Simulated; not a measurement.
Geometry optimisation, DFT PBE, scalar-relativistic, plane waves, PAW.

Input:

```yaml
accuracy: low
crystal:
  lattice:
    - [0.0, 4.3554, 4.3554]
    - [4.3554, 0.0, 4.3554]
    - [4.3554, 4.3554, 0.0]
  atoms:
    - { symbol: Mg, position: [0.0, 0.0, 0.0] }
    - { symbol: O, position: [0.25, 0.25, 0.25] }
    - { symbol: Mg, position: [0.0, 0.0, 0.5] }
    - { symbol: O, position: [0.25, 0.25, 0.75] }
    - { symbol: Mg, position: [0.0, 0.5, 0.0] }
    - { symbol: O, position: [0.25, 0.75, 0.25] }
    - { symbol: Mg, position: [0.0, 0.5, 0.5] }
    - { symbol: O, position: [0.25, 0.75, 0.75] }
    - { symbol: Mg, position: [0.5, 0.0, 0.0] }
    - { symbol: O, position: [0.75, 0.25, 0.25] }
    - { symbol: Mg, position: [0.5, 0.0, 0.5] }
    - { symbol: O, position: [0.75, 0.25, 0.75] }
    - { symbol: Mg, position: [0.5, 0.5, 0.0] }
    - { symbol: O, position: [0.75, 0.75, 0.25] }
    - { symbol: Mg, position: [0.5, 0.5, 0.5] }
    - { symbol: O, position: [0.75, 0.75, 0.75] }
    - { symbol: F, position: [0.6362511, 0.1235131, 0.1229296] }
total_charge: -1
basis:
  ecutwfc: 420.0
kpoints:
  mp_grid: { grid: [2, 2, 2] }
hamiltonian:
  xc: pbe
  pseudopotentials: { kind: paw, paw: { folder: soft_1 } }
scf:
  occupations: { method: fermi_dirac, width: 0.02 }
  lower_state_search: "off"
relax:
  f_tol: 0.08
  max_steps: 25
  adjacent_minimum: "off"
```

Command:

```bash
$ dft run input.yaml --threads 1 --pin off --max-ram 3072MiB --backend cpu --events-out ev --progress --plain --runs-dir out
```

Q: Where does it end, and by what steps?

A: It converged. The force dipped under the threshold on the way, but the program's further checks kept it going. Limits of this set-up: coarse k mesh, low accuracy level, charged cell in a uniform background, uncorrected. After 5 steps the energy has fallen by 3.677 eV; O10 moved furthest, 0.25 Å.

```tsv
step	energy less start (eV)	largest force component (eV/Å)	accepted
0	0.0000	4.823	yes
1	-3.1971	1.088	yes
2	-3.5873	0.583	yes
3	-3.6035	0.508	yes
4	-3.6775	0.043	yes
5	-3.6775	0.043	yes
```

```xyz
17
Lattice="0.0000 4.3554 4.3554 4.3554 0.0000 4.3554 4.3554 4.3554 0.0000" Properties=species:S:1:pos:R:3
Mg -0.015 0.016 0.016
O 2.315 2.041 2.041
Mg 2.218 2.138 0.043
O 4.343 4.369 2.167
Mg 2.218 0.043 2.138
O 4.343 2.167 4.369
Mg 4.313 2.138 2.138
O 6.545 4.369 4.369
Mg -0.011 2.170 2.170
O 2.320 4.499 4.499
Mg 2.188 4.369 2.170
O 4.214 6.393 4.498
Mg 2.188 2.169 4.369
O 4.214 4.498 6.393
Mg 4.314 4.398 4.398
O 6.544 6.523 6.523
F 1.087 3.272 3.272
```

Run time: 19 s on 1 thread of Intel(R) Xeon(R) Platinum 8488C (Sapphire Rapids), with other jobs on the host, peak memory 0.52 GiB.
